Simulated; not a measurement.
# MgSe: a line through an energy map, part 2 of 2

How does the energy of MgSe (P6_3mc, No. 186; 4 atoms in the cell) vary with shift of Mg1 along [0 0 1], at c/a of the conventional cell at fixed volume = 1.482?

DFT LDA, scalar-relativistic, plane waves, PAW.

### 6 Grid point (0.000 Å, 1.482)

The input, input.yaml:

```yaml
crystal:
  lattice:
    - [4.288452108, 0.0, 0.0]
    - [-2.144226054, 3.7139084684, 0.0]
    - [0.0, 0.0, 6.3541994884]
  atoms:
    - { symbol: Mg, position: [0.6666666667, 0.3333333333, 0.4978803711] }
    - { symbol: Mg, position: [0.3333333333, 0.6666666667, 0.9978803711] }
    - { symbol: Se, position: [0.6666666667, 0.3333333333, 0.8771196289] }
    - { symbol: Se, position: [0.3333333333, 0.6666666667, 0.3771196289] }
basis:
  ecutwfc: 520.0
kpoints:
  mp_grid: { grid: [6, 6, 4] }
hamiltonian:
  xc: lda
scf:
  occupations: { method: gaussian, width: 0.05 }
output:
  forces: true
  stress: true
  eigenvalues: true
```

Run with:

```console
dft run input.yaml --threads 1 --pin off --max-ram 2048MiB --backend cpu --events-out ev --progress --plain --runs-dir out
```

Standard output:

```text
[... 33 lines left out ...]
SCF 1 converged in 7 iterations: F = -14574.555064 eV  dr2 = 5.41e-9
SCF converged after 7 iterations
Free energy (F): -14574.555064 eV
Harris-Foulkes:  -14574.555064 eV  (|F-HF|=8.55e-11)
Internal energy: -14574.555064 eV  (E = F + TS)
E sigma→0 (E₀):  -14574.555064 eV
Fermi energy:    5.689028 eV
--- Per-component energies (eV) ---
  E_band       = -1541.852620
  E_kinetic    = 394.927293
  E_local      = -8775.344400  (includes V_loc(G=0)·N_el)
  E_nonlocal   = -987.684107
  E_hartree    = 3864.400497
  E_xc         = -267.127763
  E_vxc        = -274.931288  (∫ρ·V_xc dr)
  E_paw        = -4195.083048  (= ΣΔE_a)
  E_vpaw       = 372.375593  (= ΣTr[D̂ρ^β])
  E_aug_tail   = -0.000442  (compensation charges beyond the density's cutoff)
  E_ewald      = -4613.378777
  E_core_change = 4.735683  (= ΣΔE_core)
  E_smearing   = -0.000000  (= −TS)
  E_closure    = -0.000000  (closes the sum)
  Σ components = -14574.555064   (vs F -14574.555064, Δ=0.00e0)
--- Forces (eV/Å), atoms counted from 1 ---
  atom   1  Mg     0.00000000     0.00000000    -0.80116011
  atom   2  Mg    -0.00000000    -0.00000000    -0.80116011
  atom   3  Se     0.00000000     0.00000000     0.80118575
  atom   4  Se    -0.00000000    -0.00000000     0.80118575
  max |Σ_I F_I| component: 5.13e-5 eV/Å
--- Stress (GPa, compression-positive) ---
       -2.306786       0.000000      -0.000000
        0.000000      -2.306786       0.000000
        0.000000      -0.000000       6.097892
  P = ⅓ Tr σ = 0.4948 GPa (4.948 kbar)
--- Band table (eV; the first three rows and the last of 21) ---
  k-point 0: bands = ["-69.3269", "-69.3268", "-41.4506", "-41.4506", "-41.4505", "-41.4505", "-41.4441", "-41.4436", "-41.4402", "-41.4402", "-41.4399", "-41.4399", "-36.7580", "-36.7550", "-36.7538", "-36.7538", "-36.7532", "-36.7532", "-7.5433", "-6.7601", "0.9391", "3.5826", "3.5826", "4.2233", "4.2233", "4.4882", "6.8898", "7.7923", "10.7743", "10.7743", "12.0900"]
  k-point 1: bands = ["-69.3269", "-69.3268", "-41.4506", "-41.4506", "-41.4505", "-41.4505", "-41.4441", "-41.4437", "-41.4402", "-41.4402", "-41.4400", "-41.4400", "-36.7576", "-36.7554", "-36.7537", "-36.7537", "-36.7533", "-36.7533", "-7.4430", "-6.8924", "1.3102", "3.6092", "3.6686", "3.6686", "4.1211", "4.1211", "7.6984", "8.0126", "10.7199", "10.7199", "11.5825"]
  k-point 2: bands = ["-69.3268", "-69.3268", "-41.4506", "-41.4506", "-41.4506", "-41.4506", "-41.4439", "-41.4439", "-41.4401", "-41.4401", "-41.4401", "-41.4401", "-36.7565", "-36.7565", "-36.7535", "-36.7535", "-36.7535", "-36.7535", "-7.1833", "-7.1833", "2.2978", "2.2978", "3.8867", "3.8867", "3.8867", "3.8867", "8.3350", "8.3350", "10.9472", "10.9472", "10.9472"]
  k-point 20: bands = ["-69.3268", "-69.3268", "-41.4504", "-41.4504", "-41.4503", "-41.4503", "-41.4438", "-41.4438", "-41.4401", "-41.4401", "-41.4401", "-41.4401", "-36.7568", "-36.7568", "-36.7541", "-36.7541", "-36.7540", "-36.7540", "-6.7986", "-6.7986", "1.2287", "1.2287", "2.2976", "2.2976", "3.9507", "3.9507", "9.5826", "9.5826", "10.4349", "10.4349", "11.8096"]
```

Run time: 6.4 s. Hardware: 1 thread of Intel Xeon Platinum 8259CL at 2.50GHz (Skylake/Cascade Lake), shared host; peak memory 0.4 GiB.

On the map this point reads 35 meV/atom.

### 7 Point (0.102 Å, 1.482)

Changes to input.yaml since step 6:

```diff
@@ -6,4 +6,4 @@
   atoms:
-    - { symbol: Mg, position: [0.6666666667, 0.3333333333, 0.4978803711] }
-    - { symbol: Mg, position: [0.3333333333, 0.6666666667, 0.9978803711] }
+    - { symbol: Mg, position: [0.6666666667, 0.3333333333, 0.5130200099] }
+    - { symbol: Mg, position: [0.3333333333, 0.6666666667, 1.0130200099] }
     - { symbol: Se, position: [0.6666666667, 0.3333333333, 0.8771196289] }
```

Run with:

```console
dft run input.yaml --threads 1 --pin off --max-ram 2048MiB --backend cpu --events-out ev --progress --plain --runs-dir out
```

Standard output:

```text
Warning: RAYON_NUM_THREADS=1 ignored (pool sized by the plan → 1); use --threads N
[... 7 set-up lines as earlier in the session ...]
Crystal: 4 atoms, lattice volume = 101.203 Å³
Basis set: ecut = 520 eV, 2681 PW (Γ)
Bands: 32, of which v1, the nominal top of the filled ones, is band 26 counted from 1 (25 counted from 0)
[... 2 set-up lines as earlier in the session ...]
k-points: 21 of 144 (time reversal used)
[... 10 set-up lines as earlier in the session ...]
SCF iter   1: F=—  HF=-14574.328032 eV  |F-HF|=—  |Δ(HF+E_count)|=         —  Δρ=5.53e-3  dr2=1.21e-2  ethr=1.77e-3  ⟨swp⟩=6.3  Hψ=3022  notcnv=0
preconditioner: auto → Resta (q_TF=auto, 2.442 Å⁻¹)  ε∞=3.2  [insulator: Δε(μ)=2.542 eV  Ē_g=10.052 eV  σ=0.050 eV  W_gap=1.00  n_scr=22 (ndim 8)  ℏωp=14.8 eV  f_vac=0.111  D(μ)=0.00/eV (n_scr^D=0)  ε∞_Penn≈3.2]
SCF iter   2: F=—  HF=-14574.319962 eV  |F-HF|=—  |Δ(HF+E_count)|=   8.07e-3  Δρ=2.48e-3  dr2=3.32e-3  ethr=2.33e-5  ⟨swp⟩=2.0  Hψ=1466  notcnv=0  defer=31
SCF iter   3: F=—  HF=-14574.319131 eV  |F-HF|=—  |Δ(HF+E_count)|=   8.31e-4  Δρ=6.76e-4  dr2=4.08e-4  ethr=6.39e-6  ⟨swp⟩=2.0  Hψ=1012  notcnv=0  defer=14
automatic band count: iteration 3 solves 31 bands in place of 32: the levels show a gap, and the empty bands left out lie too high to hold charge; the band table lists the bands solved (type scf.n_extra_bands for more)
SCF iter   4: F=—  HF=-14574.319100 eV  |F-HF|=—  |Δ(HF+E_count)|=   3.03e-5  Δρ=7.98e-5  dr2=7.24e-6  ethr=7.84e-7  ⟨swp⟩=2.0  Hψ=760  notcnv=0  defer=14
SCF iter   5: F=—  HF=-14574.319098 eV  |F-HF|=—  |Δ(HF+E_count)|=   2.02e-6  Δρ=4.22e-5  dr2=1.71e-6  ethr=1.39e-8  ⟨swp⟩=2.0  Hψ=1138  notcnv=0  defer=14
SCF iter   6: F=—  HF=-14574.319099 eV  |F-HF|=—  |Δ(HF+E_count)|=   1.18e-6  Δρ=7.96e-6  dr2=1.27e-7  ethr=3.29e-9  ⟨swp⟩=3.0  Hψ=1152  notcnv=0  defer=14
SCF iter   7: F=-14574.319099 eV  HF=-14574.319099 eV  |F-HF|=4.40e-10  |Δ(HF+E_count)|=   5.99e-8  Δρ=1.74e-6  dr2=6.60e-9  ethr=1.92e-10  ⟨swp⟩=6.8  Hψ=2299  notcnv=0
SCF 1 converged in 7 iterations: F = -14574.319099 eV  dr2 = 6.60e-9
SCF converged after 7 iterations
Free energy (F): -14574.319099 eV
Harris-Foulkes:  -14574.319099 eV  (|F-HF|=4.40e-10)
Internal energy: -14574.319099 eV  (E = F + TS)
E sigma→0 (E₀):  -14574.319099 eV
Fermi energy:    5.608634 eV
--- Per-component energies (eV) ---
  E_band       = -1542.111411
  E_kinetic    = 395.574726
  E_local      = -8803.069771  (includes V_loc(G=0)·N_el)
  E_nonlocal   = -987.738950
  E_hartree    = 3877.681769
  E_xc         = -267.409235
  E_vxc        = -275.288618  (∫ρ·V_xc dr)
  E_paw        = -4194.761626  (= ΣΔE_a)
  E_vpaw       = 373.043826  (= ΣTr[D̂ρ^β])
  E_aug_tail   = -0.000442  (compensation charges beyond the density's cutoff)
  E_ewald      = -4599.331254
  E_core_change = 4.735683  (= ΣΔE_core)
  E_smearing   = -0.000000  (= −TS)
  E_closure    = -0.000000  (closes the sum)
  Σ components = -14574.319099   (vs F -14574.319099, Δ=0.00e0)
--- Forces (eV/Å), atoms counted from 1 ---
  atom   1  Mg     0.00000000     0.00000000    -1.70696533
  atom   2  Mg     0.00000000    -0.00000000    -1.70696533
  atom   3  Se     0.00000000     0.00000000     1.70698647
  atom   4  Se    -0.00000000    -0.00000000     1.70698647
  max |Σ_I F_I| component: 4.23e-5 eV/Å
--- Stress (GPa, compression-positive) ---
       -3.099916       0.000000       0.000000
        0.000000      -3.099916       0.000000
        0.000000      -0.000000      11.336052
  P = ⅓ Tr σ = 1.7121 GPa (17.121 kbar)
--- Band table (eV; the first three rows and the last of 21) ---
  k-point 0: bands = ["-69.3215", "-69.3214", "-41.4524", "-41.4517", "-41.4512", "-41.4512", "-41.4511", "-41.4511", "-41.4448", "-41.4448", "-41.4445", "-41.4445", "-36.7545", "-36.7510", "-36.7482", "-36.7482", "-36.7474", "-36.7474", "-7.5682", "-6.7805", "0.8529", "3.6118", "3.6118", "4.2566", "4.2566", "4.3339", "6.8833", "7.8482", "10.8048", "10.8048", "12.1762"]
  k-point 1: bands = ["-69.3214", "-69.3214", "-41.4523", "-41.4518", "-41.4512", "-41.4512", "-41.4511", "-41.4511", "-41.4448", "-41.4448", "-41.4446", "-41.4446", "-36.7540", "-36.7515", "-36.7480", "-36.7480", "-36.7475", "-36.7475", "-7.4675", "-6.9137", "1.2220", "3.4911", "3.6982", "3.6982", "4.1536", "4.1536", "7.6606", "8.0582", "10.7402", "10.7402", "11.6279"]
  k-point 2: bands = ["-69.3214", "-69.3214", "-41.4521", "-41.4521", "-41.4512", "-41.4512", "-41.4512", "-41.4512", "-41.4447", "-41.4447", "-41.4447", "-41.4447", "-36.7528", "-36.7528", "-36.7478", "-36.7478", "-36.7478", "-36.7478", "-7.2064", "-7.2064", "2.2015", "2.2015", "3.9176", "3.9176", "3.9176", "3.9176", "8.3310", "8.3310", "10.9688", "10.9688", "10.9688"]
  k-point 20: bands = ["-69.3214", "-69.3214", "-41.4520", "-41.4520", "-41.4510", "-41.4510", "-41.4510", "-41.4510", "-41.4447", "-41.4447", "-41.4447", "-41.4447", "-36.7529", "-36.7529", "-36.7484", "-36.7484", "-36.7483", "-36.7483", "-6.8304", "-6.8304", "1.2284", "1.2284", "2.3249", "2.3249", "3.8796", "3.8796", "9.5974", "9.5974", "10.3834", "10.3834", "11.7730"]
```

It took 6.8 s on 1 thread of Intel Xeon Platinum 8259CL at 2.50GHz (Skylake/Cascade Lake), shared host; peak memory 0.4 GiB.

On the map this point reads 94 meV/atom.

### 8 The run at (0.203 Å, 1.482)

Changes to input.yaml since step 7:

```diff
@@ -6,4 +6,4 @@
   atoms:
-    - { symbol: Mg, position: [0.6666666667, 0.3333333333, 0.5130200099] }
-    - { symbol: Mg, position: [0.3333333333, 0.6666666667, 1.0130200099] }
+    - { symbol: Mg, position: [0.6666666667, 0.3333333333, 0.5281447622] }
+    - { symbol: Mg, position: [0.3333333333, 0.6666666667, 1.0281447622] }
     - { symbol: Se, position: [0.6666666667, 0.3333333333, 0.8771196289] }
```

Run with:

```console
dft run input.yaml --threads 1 --pin off --max-ram 2048MiB --backend cpu --events-out ev --progress --plain --runs-dir out
```

Standard output:

```text
[... 33 lines left out ...]
SCF 1 converged in 7 iterations: F = -14573.874367 eV  dr2 = 1.12e-8
SCF converged after 7 iterations
Free energy (F): -14573.874367 eV
Harris-Foulkes:  -14573.874367 eV  (|F-HF|=1.81e-9)
Internal energy: -14573.874367 eV  (E = F + TS)
E sigma→0 (E₀):  -14573.874367 eV
Fermi energy:    5.574810 eV
--- Per-component energies (eV) ---
  E_band       = -1542.717080
  E_kinetic    = 396.521444
  E_local      = -8842.283943  (includes V_loc(G=0)·N_el)
  E_nonlocal   = -987.813291
  E_hartree    = 3896.297936
  E_xc         = -267.812576
  E_vxc        = -275.797792  (∫ρ·V_xc dr)
  E_paw        = -4194.273176  (= ΣΔE_a)
  E_vpaw       = 374.056031  (= ΣTr[D̂ρ^β])
  E_aug_tail   = -0.000446  (compensation charges beyond the density's cutoff)
  E_ewald      = -4579.245999
  E_core_change = 4.735683  (= ΣΔE_core)
  E_smearing   = -0.000000  (= −TS)
  E_closure    = 0.000000  (closes the sum)
  Σ components = -14573.874367   (vs F -14573.874367, Δ=0.00e0)
--- Forces (eV/Å), atoms counted from 1 ---
  atom   1  Mg     0.00000000     0.00000000    -2.99318392
  atom   2  Mg     0.00000000    -0.00000000    -2.99318392
  atom   3  Se     0.00000000     0.00000000     2.99318812
  atom   4  Se    -0.00000000    -0.00000000     2.99318812
  max |Σ_I F_I| component: 8.39e-6 eV/Å
--- Stress (GPa, compression-positive) ---
       -3.821354       0.000000       0.000000
        0.000000      -3.821354      -0.000000
        0.000000       0.000000      18.513427
  P = ⅓ Tr σ = 3.6236 GPa (36.236 kbar)
--- Band table (eV; the first three rows and the last of 21) ---
  k-point 0: bands = ["-69.3338", "-69.3338", "-41.4642", "-41.4632", "-41.4533", "-41.4533", "-41.4529", "-41.4529", "-41.4495", "-41.4495", "-41.4495", "-41.4495", "-36.7743", "-36.7703", "-36.7578", "-36.7578", "-36.7569", "-36.7569", "-7.6008", "-6.8110", "0.7776", "3.6336", "3.6336", "4.1899", "4.2798", "4.2798", "6.8692", "7.9086", "10.8377", "10.8377", "12.2672"]
  k-point 1: bands = ["-69.3338", "-69.3338", "-41.4640", "-41.4634", "-41.4533", "-41.4533", "-41.4530", "-41.4530", "-41.4495", "-41.4495", "-41.4495", "-41.4495", "-36.7737", "-36.7709", "-36.7576", "-36.7576", "-36.7570", "-36.7570", "-7.4998", "-6.9445", "1.1440", "3.3802", "3.7201", "3.7201", "4.1765", "4.1765", "7.6197", "8.1075", "10.7611", "10.7611", "11.6726"]
  k-point 2: bands = ["-69.3338", "-69.3338", "-41.4637", "-41.4637", "-41.4531", "-41.4531", "-41.4531", "-41.4531", "-41.4495", "-41.4495", "-41.4495", "-41.4495", "-36.7723", "-36.7723", "-36.7573", "-36.7573", "-36.7573", "-36.7573", "-7.2381", "-7.2381", "2.1136", "2.1136", "3.9399", "3.9399", "3.9399", "3.9399", "8.3267", "8.3267", "10.9898", "10.9898", "10.9898"]
  k-point 20: bands = ["-69.3338", "-69.3338", "-41.4637", "-41.4637", "-41.4531", "-41.4531", "-41.4530", "-41.4530", "-41.4495", "-41.4495", "-41.4495", "-41.4495", "-36.7722", "-36.7722", "-36.7580", "-36.7580", "-36.7578", "-36.7578", "-6.8715", "-6.8715", "1.2281", "1.2281", "2.3474", "2.3474", "3.8180", "3.8180", "9.5829", "9.5829", "10.3271", "10.3271", "11.7462"]
```

Run time: 6.1 s. Hardware: 1 thread of Intel Xeon Platinum 8259CL at 2.50GHz (Skylake/Cascade Lake), shared host; peak memory 0.41 GiB.

Energy on the map's scale: 206 meV/atom.

### 9 Point (0.305 Å, 1.482)

Changes to input.yaml since step 8:

```diff
@@ -6,4 +6,4 @@
   atoms:
-    - { symbol: Mg, position: [0.6666666667, 0.3333333333, 0.5281447622] }
-    - { symbol: Mg, position: [0.3333333333, 0.6666666667, 1.0281447622] }
+    - { symbol: Mg, position: [0.6666666667, 0.3333333333, 0.543284401] }
+    - { symbol: Mg, position: [0.3333333333, 0.6666666667, 1.043284401] }
     - { symbol: Se, position: [0.6666666667, 0.3333333333, 0.8771196289] }
```

Run with:

```console
dft run input.yaml --threads 1 --pin off --max-ram 2048MiB --backend cpu --events-out ev --progress --plain --runs-dir out
```

Standard output:

```text
[... 33 lines left out ...]
SCF 1 converged in 7 iterations: F = -14573.135299 eV  dr2 = 1.18e-8
SCF converged after 7 iterations
Free energy (F): -14573.135299 eV
Harris-Foulkes:  -14573.135299 eV  (|F-HF|=3.32e-9)
Internal energy: -14573.135299 eV  (E = F + TS)
E sigma→0 (E₀):  -14573.135299 eV
Fermi energy:    5.567946 eV
--- Per-component energies (eV) ---
  E_band       = -1543.811873
  E_kinetic    = 397.834553
  E_local      = -8895.687346  (includes V_loc(G=0)·N_el)
  E_nonlocal   = -987.894012
  E_hartree    = 3921.458727
  E_xc         = -268.366123
  E_vxc        = -276.493366  (∫ρ·V_xc dr)
  E_paw        = -4193.572960  (= ΣΔE_a)
  E_vpaw       = 375.506377  (= ΣTr[D̂ρ^β])
  E_aug_tail   = -0.000445  (compensation charges beyond the density's cutoff)
  E_ewald      = -4551.643377
  E_core_change = 4.735683  (= ΣΔE_core)
  E_smearing   = -0.000000  (= −TS)
  E_closure    = 0.000000  (closes the sum)
  Σ components = -14573.135299   (vs F -14573.135299, Δ=0.00e0)
--- Forces (eV/Å), atoms counted from 1 ---
  atom   1  Mg    -0.00000000     0.00000000    -4.78631857
  atom   2  Mg    -0.00000000    -0.00000000    -4.78631857
  atom   3  Se     0.00000000     0.00000000     4.78631862
  atom   4  Se    -0.00000000    -0.00000000     4.78631862
  max |Σ_I F_I| component: 1.00e-7 eV/Å
--- Stress (GPa, compression-positive) ---
       -4.447935       0.000000       0.000000
        0.000000      -4.447935       0.000000
        0.000000       0.000000      28.258919
  P = ⅓ Tr σ = 6.4543 GPa (64.543 kbar)
--- Band table (eV; the first three rows and the last of 21) ---
  k-point 0: bands = ["-69.3699", "-69.3699", "-41.4839", "-41.4828", "-41.4633", "-41.4633", "-41.4627", "-41.4627", "-41.4530", "-41.4530", "-41.4530", "-41.4530", "-36.8259", "-36.8214", "-36.7870", "-36.7870", "-36.7860", "-36.7860", "-7.6407", "-6.8519", "0.7206", "3.6447", "3.6447", "4.0664", "4.2883", "4.2883", "6.8469", "7.9727", "10.8738", "10.8738", "12.3612"]
  k-point 1: bands = ["-69.3699", "-69.3699", "-41.4838", "-41.4830", "-41.4632", "-41.4632", "-41.4628", "-41.4628", "-41.4530", "-41.4530", "-41.4530", "-41.4530", "-36.8253", "-36.8221", "-36.7868", "-36.7868", "-36.7861", "-36.7861", "-7.5398", "-6.9852", "1.0833", "3.2854", "3.7309", "3.7309", "4.1854", "4.1854", "7.5763", "8.1599", "10.7833", "10.7833", "11.7152"]
  k-point 2: bands = ["-69.3699", "-69.3699", "-41.4834", "-41.4834", "-41.4630", "-41.4630", "-41.4630", "-41.4630", "-41.4530", "-41.4530", "-41.4530", "-41.4530", "-36.8237", "-36.8237", "-36.7865", "-36.7865", "-36.7865", "-36.7865", "-7.2784", "-7.2784", "2.0416", "2.0416", "3.9498", "3.9498", "3.9498", "3.9498", "8.3220", "8.3220", "11.0104", "11.0104", "11.0104"]
  k-point 20: bands = ["-69.3699", "-69.3699", "-41.4833", "-41.4833", "-41.4630", "-41.4630", "-41.4630", "-41.4630", "-41.4529", "-41.4529", "-41.4529", "-41.4529", "-36.8236", "-36.8236", "-36.7871", "-36.7871", "-36.7869", "-36.7869", "-6.9219", "-6.9219", "1.2304", "1.2304", "2.3624", "2.3624", "3.7701", "3.7701", "9.5350", "9.5350", "10.2664", "10.2664", "11.7333"]
```

Wall time 6.2 s (1 thread of Intel Xeon Platinum 8259CL at 2.50GHz (Skylake/Cascade Lake), shared host); peak memory 0.4 GiB.

On the map this point reads 390 meV/atom.

### 10 The line in numbers

What follows sums up all 2 parts.

```
shift of Mg1 along [0 0 1], its symmetry partners moved as symmetry demands (measured in the relaxed cell) (Å)  step  energy (meV/atom)  slope (meV/atom per Å)  pressure (GPa)  band gap on the k-mesh (eV)  largest force on an atom (eV/Å)
                                                                                                        −0.305     3                 29                    −194            −0.7                         1.94                             0.41
                                                                                                        −0.203     4                 14                     −94            −0.6                         2.09                             0.20
                                                                                                        −0.102     –                 13                      89            −0.2                         2.25                             0.19
                                                                                                         0.000     6                 35                     379             0.5                         2.40                             0.80
                                                                                                         0.102     7                 94                     807             1.7                         2.55                             1.71
                                                                                                         0.203     8                206                    1416             3.6                         2.59                             2.99
                                                                                                         0.305     9                390                    2264             6.5                         2.56                             4.79
```

Energies count from the relaxed crystal. Rows without a step come from runs not printed here or follow by symmetry. Slopes come from the forces (and the stress, where the cell changes), not from differences of energies.

```
                                         run       outcome
step 5, run with same input (against step 4)  0.0 meV/atom
```

What this shows: The lowest point of the line is at −0.102 Å, 13 meV/atom from the zero. A fit to energies and slopes at the lowest point and its two neighbours puts the minimum at −0.1443 Å, with a curvature of about 1900 meV/atom per Å². The highest point computed, at 0.305 Å, lies 378 meV/atom above the lowest. This is one cut through a surface in two coordinates; the map's lowest point lies off it.

The gaps are Kohn-Sham values of a semilocal functional, not quasiparticle or optical gaps. Such gaps usually fall short of the measured ones.
